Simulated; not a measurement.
# AlInSb2: a line through an energy map, part 2 of 2

One line of a two-coordinate grid on AlInSb2 (P-4m2, No. 115; 8 atoms in the cell): slide along a2 is varied, at slide along a1 = 0.2.

DFT PBE, scalar-relativistic, plane waves, PAW. The steps go on from the part before.

## (7) The run at (2/10, 3/10) of the map's two axes

Input file input.yaml:

```yaml
crystal:
  lattice:
    - [-4.5383880829, 0.0, 0.0]
    - [0.0, -4.5383880829, 0.0]
    - [-0.9076776166, -1.3615164249, 12.8616404176]
  atoms:
    - { symbol: Al, position: [0.93662, -0.09507, 0.3169] }
    - { symbol: Al, position: [0.83662, -0.24507, 0.8169] }
    - { symbol: In, position: [0.48662, 0.47993, 0.0669] }
    - { symbol: In, position: [0.38662, 0.32993, 0.5669] }
    - { symbol: Sb, position: [-0.1866174558, 0.2200738163, 0.9330872789] }
    - { symbol: Sb, position: [-0.0866174558, 0.3700738163, 0.4330872789] }
    - { symbol: Sb, position: [0.4598574558, -0.0602138163, 0.2007127211] }
    - { symbol: Sb, position: [0.3598574558, -0.2102138163, 0.7007127211] }
basis:
  ecutwfc: 420
kpoints:
  mp_grid: { grid: [7, 7, 3] }
hamiltonian:
  xc: pbe
  pseudopotentials: { kind: paw, paw: { folder: soft_1 } }
scf:
  occupations: { method: gaussian, width: 0.03 }
output:
  forces: true
  stress: true
  eigenvalues: true
  write_density: true
  write_potential: true
  elf: true
  volumetric_format: npy
```

The run is started by

```sh
dft run input.yaml --threads 2 --pin off --max-ram 4096MiB --backend cpu --events-out ev --progress --plain --runs-dir out
```

Output:

```text
Warning: RAYON_NUM_THREADS=2 ignored (pool sized by the plan → 2); use --threads N
Engine: dft, x86_64-unknown-linux-gnu
Pseudopotentials: kind: paw
Pseudopotential: Al, paw, valence charge 3, recommended cutoff 420 eV (normal), <dir>
Pseudopotential: In, paw, valence charge 13, recommended cutoff 420 eV (normal), <dir>
Pseudopotential: Sb, paw, valence charge 15, recommended cutoff 420 eV (normal), <dir>
Functional definition: PBE
  parameter kappa = 0.804
  parameter beta = 0.06672455060314922
  exchange = pbe_x(kappa = kappa, mu = beta*pi^2/3)
  correlation = pbe_c(beta = beta)
Crystal: 8 atoms, lattice volume = 264.911 Å³
Basis set: ecut = 420 eV, 5191 PW (Γ), exchange–correlation on 64×64×180 points (8 copies of the dense FFT grid, shifted against one another)
Bands: 56, of which v1, the nominal top of the filled ones, is band 46 counted from 1 (45 counted from 0)
Symmetry: 1 space group operations
Space group: P1 (ITA 1), of the structure as read, at distance tolerance 6.4e-5 Å
k-points: 74 of 147 (time reversal used)
Non-local potential: Al, projectors of the file, l = 0: 2, l = 1: 2, l = 2: 1
Non-local potential: In, projectors of the file, l = 0: 2, l = 1: 2, l = 2: 2, l = 3: 1
Non-local potential: Sb, projectors of the file, l = 0: 2, l = 1: 2, l = 2: 2, l = 3: 1
PAW form: soft (Blöchl's): semilocal exchange-correlation on the pseudo side does not see the compensation charge
PAW one-centre angular grid: Al, 110 points (default); XC on 64 Gauss nodes
PAW one-centre angular grid: In, 590 points (default); XC on 64 Gauss nodes
PAW one-centre angular grid: Sb, 590 points (default); XC on 64 Gauss nodes
Initial density: superposition of atomic densities (chi_scale 0.1, normalization cell, long waves kept (reshape's long-wave potential 0.01 eV rms))
Initial wavefunctions: pseudopotential atomic-orbital guess
Functional: x = pbe(κ = 0.804, μ = 0.2195149727645171), c = pbe(β = 0.06672455060314922)
SCF iter   1: F=—  HF=-38208.984791 eV  |F-HF|=—  |Δ(HF+E_count)|=         —  Δρ=2.32e-2  dr2=1.52e0  ethr=3.10e-3  ⟨swp⟩=7.2  Hψ=16922  notcnv=0
preconditioner: auto → Resta (q_TF=auto, 2.287 Å⁻¹)  ε∞=3.2  [insulator: Δε(μ)=0.185 eV  Ē_g=11.141 eV  σ=0.030 eV  W_gap=1.00  n_scr=56 (ndim 8)  ℏωp=16.5 eV  f_vac=0.001  D(μ)=0.00/eV (n_scr^D=0)  ε∞_Penn≈3.2]
SCF iter   2: F=—  HF=-38208.847287 eV  |F-HF|=—  |Δ(HF+E_count)|=   1.38e-1  Δρ=1.36e-2  dr2=5.15e-1  ethr=1.65e-3  ⟨swp⟩=2.1  Hψ=5243  notcnv=0  defer=285
SCF iter   3: F=—  HF=-38208.824395 eV  |F-HF|=—  |Δ(HF+E_count)|=   2.29e-2  Δρ=3.19e-3  dr2=2.84e-1  ethr=5.60e-4  ⟨swp⟩=3.1  Hψ=5787  notcnv=0  defer=294
SCF iter   4: F=—  HF=-38208.795617 eV  |F-HF|=—  |Δ(HF+E_count)|=   2.88e-2  Δρ=1.13e-3  dr2=9.53e-3  ethr=3.08e-4  ⟨swp⟩=2.7  Hψ=4873  notcnv=0  defer=294
SCF iter   5: F=—  HF=-38208.798832 eV  |F-HF|=—  |Δ(HF+E_count)|=   3.22e-3  Δρ=5.06e-4  dr2=3.67e-3  ethr=1.04e-5  ⟨swp⟩=2.0  Hψ=6013  notcnv=0  defer=295
SCF iter   6: F=—  HF=-38208.799468 eV  |F-HF|=—  |Δ(HF+E_count)|=   6.36e-4  Δρ=2.41e-4  dr2=4.75e-4  ethr=3.99e-6  ⟨swp⟩=2.0  Hψ=4515  notcnv=0  defer=295
SCF iter   7: F=—  HF=-38208.799852 eV  |F-HF|=—  |Δ(HF+E_count)|=   3.85e-4  Δρ=7.83e-5  dr2=2.36e-5  ethr=5.16e-7  ⟨swp⟩=2.0  Hψ=5413  notcnv=0  defer=295
SCF iter   8: F=—  HF=-38208.799961 eV  |F-HF|=—  |Δ(HF+E_count)|=   1.09e-4  Δρ=2.13e-5  dr2=1.59e-6  ethr=2.56e-8  ⟨swp⟩=2.0  Hψ=5453  notcnv=0  defer=295
SCF iter   9: F=—  HF=-38208.799966 eV  |F-HF|=—  |Δ(HF+E_count)|=   4.19e-6  Δρ=5.25e-6  dr2=1.24e-7  ethr=1.73e-9  ⟨swp⟩=2.1  Hψ=6718  notcnv=0  defer=295
SCF iter  10: F=-38208.799966 eV  HF=-38208.799966 eV  |F-HF|=1.08e-8  |Δ(HF+E_count)|=   1.32e-7  Δρ=1.58e-6  dr2=1.38e-8  ethr=1.09e-10  ⟨swp⟩=17.1  Hψ=32315  notcnv=0
SCF 1 converged in 10 iterations: F = -38208.799966 eV  dr2 = 1.38e-8
SCF converged after 10 iterations
Free energy (F): -38208.799966 eV
Harris-Foulkes:  -38208.799966 eV  (|F-HF|=1.08e-8)
Internal energy: -38208.799769 eV  (E = F + TS)
E sigma→0 (E₀):  -38208.799867 eV
Entropy (-TS):   -0.000197 eV (-0.025 meV/atom)
Fermi energy:    6.631544 eV
--- Per-component energies (eV) ---
  E_band       = -973.742774
  E_kinetic    = 1130.890173
  E_local      = -10529.119570  (includes V_loc(G=0)·N_el)
  E_nonlocal   = 2237.908768
  E_hartree    = 4391.875718
  E_xc         = -750.981591
  E_vxc        = -592.984492  (∫ρ·V_xc dr)
  E_paw        = -27540.175661  (= ΣΔE_a)
  E_vpaw       = -2004.192835  (= ΣTr[D̂ρ^β])
  E_aug_tail   = 0.000846  (compensation charges beyond the density's cutoff)
  E_ewald      = -7149.198452
  E_smearing   = -0.000197  (= −TS)
  E_closure    = -0.000000  (closes the sum)
  Σ components = -38208.799966   (vs F -38208.799966, Δ=0.00e0)
--- Forces (eV/Å), atoms counted from 1 ---
  atom   1  Al    -0.07918841     0.25027726     0.17480093
  atom   2  Al     0.11790946     0.40493902    -0.22215603
  atom   3  In     1.17922208    -0.49959016     0.91319705
  atom   4  In    -0.00267960     0.12761807     0.06128140
  atom   5  Sb    -1.60179978    -0.07177516    -1.10523931
  atom   6  Sb     0.05702401    -0.03677898    -0.08004555
  atom   7  Sb     0.31718600     0.10609782     0.31518407
  atom   8  Sb     0.01232510    -0.28079702    -0.05700980
  max |Σ_I F_I| component: 1.27e-5 eV/Å
--- Stress (GPa, compression-positive) ---
        0.720750      -0.280744       1.628172
       -0.280744      -0.020568       0.805990
        1.628172       0.805990       2.410948
  P = ⅓ Tr σ = 1.0370 GPa (10.370 kbar)
--- Band table (eV; the first three rows and the last of 74) ---
  k-point 0: bands = ["-22.1885", "-22.1622", "-22.1529", "-22.0953", "-22.0913", "-21.9612", "-21.9602", "-21.9587", "-21.9425", "-21.9392", "-21.9340", "-21.9171", "-21.8929", "-21.8870", "-21.8858", "-21.8746", "-21.8662", "-21.8637", "-21.8285", "-21.8201", "-8.4236", "-8.3569", "-8.2831", "-8.2697", "-8.2435", "-7.9707", "-7.9165", "-7.9093", "-7.8660", "-7.8608", "-4.0803", "-3.4205", "-3.3309", "-2.2268", "0.8072", "2.5441", "3.2469", "4.3424", "4.3449", "4.5343", "4.7118", "5.2926", "5.6646", "5.9262", "6.2676", "6.4225", "6.7564", "7.7025", "7.8491", "8.0567", "8.0853", "8.5498", "9.0393", "9.0604", "9.9815", "10.1600"]
  k-point 1: bands = ["-22.1885", "-22.1622", "-22.1529", "-22.0953", "-22.0913", "-21.9612", "-21.9602", "-21.9587", "-21.9425", "-21.9392", "-21.9340", "-21.9171", "-21.8929", "-21.8870", "-21.8858", "-21.8746", "-21.8662", "-21.8637", "-21.8285", "-21.8201", "-8.4236", "-8.3569", "-8.2831", "-8.2697", "-8.2435", "-7.9707", "-7.9165", "-7.9093", "-7.8660", "-7.8608", "-4.0122", "-3.7350", "-2.9121", "-2.4418", "1.1217", "1.8899", "3.8706", "4.3023", "4.3842", "4.5272", "4.6948", "5.1934", "5.4598", "5.8017", "6.1165", "6.5370", "7.1902", "7.7176", "7.8032", "7.8712", "8.0804", "8.6795", "8.8806", "9.0864", "9.8201", "10.2496"]
  k-point 2: bands = ["-22.1885", "-22.1623", "-22.1526", "-22.0953", "-22.0913", "-21.9612", "-21.9601", "-21.9588", "-21.9424", "-21.9389", "-21.9341", "-21.9167", "-21.8929", "-21.8866", "-21.8858", "-21.8746", "-21.8661", "-21.8638", "-21.8286", "-21.8200", "-8.4273", "-8.3521", "-8.2841", "-8.2741", "-8.2402", "-7.9670", "-7.9167", "-7.9143", "-7.8648", "-7.8620", "-3.9664", "-3.3528", "-3.2086", "-2.2106", "0.8571", "2.1192", "2.9039", "3.7539", "4.3810", "4.4245", "4.6874", "4.8261", "5.2050", "5.7736", "6.2258", "6.5889", "7.3929", "7.7392", "8.1290", "8.3136", "8.7118", "8.8132", "9.2861", "9.6254", "10.0041", "10.2130"]
  k-point 73: bands = ["-22.1877", "-22.1629", "-22.1525", "-22.0935", "-22.0920", "-21.9617", "-21.9591", "-21.9586", "-21.9419", "-21.9386", "-21.9346", "-21.9160", "-21.8928", "-21.8862", "-21.8854", "-21.8753", "-21.8648", "-21.8636", "-21.8282", "-21.8202", "-8.4352", "-8.3371", "-8.2882", "-8.2760", "-8.2395", "-7.9601", "-7.9347", "-7.9067", "-7.8701", "-7.8596", "-3.2821", "-2.8868", "-2.5918", "-2.4836", "1.0276", "1.2888", "1.7366", "2.1749", "3.7782", "4.0807", "4.3456", "4.4781", "4.7159", "4.9895", "5.4018", "5.8840", "7.6832", "8.0522", "8.3096", "8.6276", "9.2742", "9.7231", "9.9571", "10.1451", "10.4994", "10.9247"]
```

Wall time 32 s (2 threads of Intel Xeon 6975P-C (Granite Rapids), shared host); peak memory 1 GiB.

Density in a lattice plane of the grid's cell (edges 4.54 and 12.97 Å, at 0.360 of the third edge), which holds In and Sb.

Values in e/Å³, 12 rows by 6 columns:
```
0.02 0.03 0.04 0.04 0.02 0.02
0.03 0.02 0.02 0.03 0.08 0.08
0.27 0.05 0.03 0.16 1.30 2.46
0.56 0.21 0.19 0.28 1.84 6.53
0.19 1.74 8.43 1.25 0.18 0.15
0.04 0.22 0.93 0.31 0.05 0.02
0.02 0.03 0.06 0.05 0.02 0.01
0.08 0.03 0.02 0.02 0.04 0.09
1.16 0.19 0.04 0.03 0.17 0.96
2.44 0.38 0.16 0.15 0.23 1.07
0.11 0.14 0.90 3.30 0.41 0.13
0.02 0.06 0.17 0.34 0.14 0.04
```
Columns run along the first of these edges and rows up along the second, over one cell in 6 and 12 even steps from the bottom left corner. Atoms in the plane (fractional): In at (0.33, 0.57), Sb at (0.79, 0.70).

ELF in the same plane.

Values, 12 rows by 6 columns:
```
0.04 0.10 0.15 0.13 0.05 0.02
0.09 0.02 0.02 0.08 0.32 0.35
0.46 0.17 0.08 0.49 0.33 0.24
0.47 0.43 0.25 0.61 0.29 0.09
0.49 0.21 0.01 0.23 0.50 0.53
0.12 0.24 0.24 0.25 0.17 0.03
0.02 0.08 0.18 0.14 0.04 0.02
0.33 0.06 0.02 0.03 0.15 0.44
0.34 0.46 0.10 0.09 0.50 0.36
0.25 0.60 0.39 0.30 0.58 0.33
0.37 0.33 0.25 0.16 0.26 0.48
0.04 0.18 0.27 0.25 0.28 0.12
```
Columns run along the first of these edges and rows up along the second, over one cell in 6 and 12 even steps from the bottom left corner. Atoms in the plane (fractional): In at (0.33, 0.57), Sb at (0.79, 0.70).

Both are smooth fields of the valence electrons: close to the nuclei they are not physical.

The highest ELF values outside the cores: 0.92 on the Al–Sb line, 1.1 Å from Al; 0.74 beside Sb, off the lines to its neighbours, 1.4 Å from Sb; 0.68 on the Sb–In line, 1.4 Å from Sb.

That is 1116 mJ/m² from the zero.

## (8) The run at (2/10, 4/10) of the map's two axes

Input file input.yaml:

```yaml
crystal:
  lattice:
    - [-4.5383880829, 0.0, 0.0]
    - [0.0, -4.5383880829, 0.0]
    - [-0.9076776166, -1.8153552332, 12.8616404176]
  atoms:
    - { symbol: Al, position: [0.93662, -0.12676, 0.3169] }
    - { symbol: Al, position: [0.83662, -0.32676, 0.8169] }
    - { symbol: In, position: [0.48662, 0.47324, 0.0669] }
    - { symbol: In, position: [0.38662, 0.27324, 0.5669] }
    - { symbol: Sb, position: [-0.1866174558, 0.1267650884, 0.9330872789] }
    - { symbol: Sb, position: [-0.0866174558, 0.3267650884, 0.4330872789] }
    - { symbol: Sb, position: [0.4598574558, -0.0802850884, 0.2007127211] }
    - { symbol: Sb, position: [0.3598574558, -0.2802850884, 0.7007127211] }
basis:
  ecutwfc: 420
kpoints:
  mp_grid: { grid: [7, 7, 3] }
hamiltonian:
  xc: pbe
  pseudopotentials: { kind: paw, paw: { folder: soft_1 } }
scf:
  occupations: { method: gaussian, width: 0.03 }
output:
  forces: true
  stress: true
  eigenvalues: true
  write_density: true
  write_potential: true
  elf: true
  volumetric_format: npy
```

The run is started by

```sh
dft run input.yaml --threads 2 --pin off --max-ram 4096MiB --backend cpu --events-out ev --progress --plain --runs-dir out
```

Output, shortened:

```text
[...]
SCF converged after 12 iterations
Free energy (F): -38208.696017 eV
[...]
E sigma→0 (E₀):  -38208.695678 eV
Entropy (-TS):   -0.000679 eV (-0.085 meV/atom)
Fermi energy:    6.529068 eV
[...]
--- Forces (eV/Å), atoms counted from 1 ---
  atom   1  Al    -0.06336845     0.20987516     0.21762910
  atom   2  Al     0.07589369     0.33826886    -0.29857516
  atom   3  In     0.43101887     0.12592795    -0.25397319
  atom   4  In    -0.01376603     0.11006327     0.04196423
  atom   5  Sb    -0.71569432    -0.57460176    -0.17166964
  atom   6  Sb     0.04528802    -0.03654989    -0.08144264
  atom   7  Sb     0.25081331     0.05334615     0.62519263
  atom   8  Sb    -0.01018487    -0.22631805    -0.07913793
[...]
--- Stress (GPa, compression-positive) ---
       -0.384752       0.297069       0.876117
        0.297070      -0.692499       1.127547
        0.876117       1.127547       2.161787
  P = ⅓ Tr σ = 0.3615 GPa (3.615 kbar)
--- Band table (eV; the first three rows and the last of 74) ---
[...]
```

Wall time 32 s (2 threads of Intel Xeon 6975P-C (Granite Rapids), shared host); peak memory 1 GiB.

Density in a lattice plane of the grid's cell (edges 4.54 and 13.02 Å, at 0.360 of the third edge), which holds In and Sb.

Ten even steps from '0' (0.01 e/Å³) to '9' (13.66 e/Å³):
```
00000000
00000000
00000000
00000000
00000110
00000591
00000010
01410000
01530000
00000000
00000000
00000000
00000000
00000000
00000001
20000004
00000000
00011000
00012000
00000000
```
Columns run along the first of these edges and rows up along the second, over one cell in 8 and 20 even steps from the bottom left corner. Atoms in the plane (fractional): In at (0.27, 0.57), Sb at (0.72, 0.70).

ELF in the same plane.

Ten even steps from '0' (0.01) to '9' (0.67):
```
12344311
11110000
00001220
10026776
61056336
84376103
94349535
53024979
33013434
23333200
02342000
00110000
20000034
73000488
56301764
26723751
58733775
77333377
12332442
02433331
```
Columns run along the first of these edges and rows up along the second, over one cell in 8 and 20 even steps from the bottom left corner. Atoms in the plane (fractional): In at (0.27, 0.57), Sb at (0.72, 0.70).

Both are smooth fields of the valence electrons: close to the nuclei they are not physical.

Maxima of ELF outside the ion cores: 0.92 on the Al–Sb line, 1.0 Å from Al; 0.74 beside Sb, off the lines to its neighbours, 1.4 Å from Sb; 0.67 on the Sb–In line, 1.3 Å from Sb.

That is 1197 mJ/m² from the zero.

## (9) Point (2/10, 5/10) of the map's two axes

Input file input.yaml:

```yaml
crystal:
  lattice:
    - [-4.5383880829, 0.0, 0.0]
    - [0.0, -4.5383880829, 0.0]
    - [-0.9076776166, -2.2691940414, 12.8616404176]
  atoms:
    - { symbol: Al, position: [0.93662, -0.15845, 0.3169] }
    - { symbol: Al, position: [0.83662, -0.40845, 0.8169] }
    - { symbol: In, position: [0.48662, 0.46655, 0.0669] }
    - { symbol: In, position: [0.38662, 0.21655, 0.5669] }
    - { symbol: Sb, position: [-0.1866174558, 0.0334563606, 0.9330872789] }
    - { symbol: Sb, position: [-0.0866174558, 0.2834563605, 0.4330872789] }
    - { symbol: Sb, position: [0.4598574558, -0.1003563606, 0.2007127211] }
    - { symbol: Sb, position: [0.3598574558, -0.3503563605, 0.7007127211] }
basis:
  ecutwfc: 420
kpoints:
  mp_grid: { grid: [7, 7, 3] }
hamiltonian:
  xc: pbe
  pseudopotentials: { kind: paw, paw: { folder: soft_1 } }
scf:
  occupations: { method: gaussian, width: 0.03 }
output:
  forces: true
  stress: true
  eigenvalues: true
```

The run is started by

```sh
dft run input.yaml --threads 2 --pin off --max-ram 4096MiB --backend cpu --events-out ev --progress --plain --runs-dir out
```

Output, shortened:

```text
Warning: crystal.symmetry: narrowed to the stabiliser of the k-point mesh — unitary ops 2 → 1; excluded 1 operation that carries a point of the 7×7×3 mesh (shift [0, 0, 0]) off the mesh (the run samples exactly the mesh kpoints.mp_grid names, as under crystal.symmetry.detect: false, and [...]
Warning: RAYON_NUM_THREADS=2 ignored (pool sized by the plan → 2); use --threads N
[...]
[... 5 set-up lines as earlier in the session ...]
[...]
Crystal: 8 atoms, lattice volume = 264.911 Å³
Basis set: ecut = 420 eV, 5191 PW (Γ), exchange–correlation on 64×64×180 points (8 copies of the dense FFT grid, shifted against one another)
Bands: 56, of which v1, the nominal top of the filled ones, is band 46 counted from 1 (45 counted from 0)
[... 1 set-up line as earlier in the session ...]
[...]
SCF iter  12: F=-38208.569243 eV  HF=-38208.569243 eV  |F-HF|=1.51e-8  |Δ(HF+E_count)|=   2.34e-9  Δρ=1.62e-6  dr2=2.98e-8  ethr=1.09e-10  ⟨swp⟩=12.7  Hψ=18795  notcnv=0
[...]
SCF converged after 12 iterations
Free energy (F): -38208.569243 eV
[...]
E sigma→0 (E₀):  -38208.568229 eV
Entropy (-TS):   -0.002027 eV (-0.253 meV/atom)
Fermi energy:    6.454200 eV
[...]
--- Forces (eV/Å), atoms counted from 1 ---
  atom   1  Al    -0.04038924     0.00324738     0.21988908
  atom   2  Al     0.06300524     0.00243773    -0.29299554
  atom   3  In     0.32108145     0.00125321    -0.59260232
  atom   4  In    -0.00495096     0.00424104     0.05622954
  atom   5  Sb    -0.53951661     0.00000431     0.00590438
  atom   6  Sb     0.02346700    -0.00171086    -0.06485875
  atom   7  Sb     0.19841039    -0.00455777     0.79311170
  atom   8  Sb    -0.02110647    -0.00491461    -0.12469541
[...]
--- Stress (GPa, compression-positive) ---
       -0.624967      -0.001686       0.725810
       -0.001686      -0.893843      -0.001446
        0.725810      -0.001446       2.162319
  P = ⅓ Tr σ = 0.2145 GPa (2.145 kbar)
--- Band table (eV; the first three rows and the last of 74) ---
[...]
```

Run time: 25 s. Hardware: 2 threads of Intel Xeon 6975P-C (Granite Rapids), shared host; peak memory 1 GiB.

That is 1295 mJ/m² from the zero.

## (10) Results

The summary covers parts 1 to 2.

| slide along a2 | step | energy (mJ/m²) | slope (mJ/m² per unit fraction) | pressure (GPa) | band gap on the k-mesh (eV) | largest force on an atom (eV/Å) |
| --- | --- | --- | --- | --- | --- | --- |
| 0.0 | 3 | 2114 | 0 | 4.33 | 0.39 | 10.7 |
| 0.1 | 4 | 1841 | −4795 | 3.69 | 0.35 | 8.9 |
| 0.2 | 5 | 1346 | −4186 | 2.27 | 0.25 | 5.1 |
| 0.3 | 7 | 1116 | −307 | 1.04 | 0.07 | 1.9 |
| 0.4 | 8 | 1197 | 1522 | 0.36 | 0.00 | 0.9 |
| 0.5 | 9 | 1295 | −2 | 0.21 | 0.00 | 0.8 |
| 0.6 | – | 1197 | −1522 | 0.36 | 0.00 | 0.9 |
| 0.7 | – | 1116 | 307 | 1.04 | 0.07 | 1.9 |
| 0.8 | – | 1346 | 4186 | 2.27 | 0.25 | 5.1 |
| 0.9 | – | 1841 | 4795 | 3.69 | 0.35 | 8.9 |

Energies count from the perfect crystal. Rows without a step come from runs not printed here or follow by symmetry. Slopes come from the forces (and the stress, where the cell changes), not from differences of energies.

| run | outcome |
| --- | --- |
| step 6, run with lower_state_search standard, ecutwfc left out (against step 5) | 0.0 meV/atom |

What this shows: Of the points computed the energy is lowest at 0.3, 1116 mJ/m² from the zero. The line crosses 2 dips, all of one depth. Energies and slopes round the minimum, fitted together, put the minimum at 0.31, with a curvature of about 30000 mJ/m² per (unit fraction)². The highest point computed, at 0.0, lies 998 mJ/m² above the lowest. The gap on the mesh reads zero on part of the line; semilocal functionals close small gaps early. This is one cut through a surface in two coordinates; the map's lowest point lies off it. With the other coordinates free, the energies away from the reference would be the same or lower. The gap on the mesh closes on part of the grid. These runs have no spin-orbit coupling; with Sb it would split and shift bands.
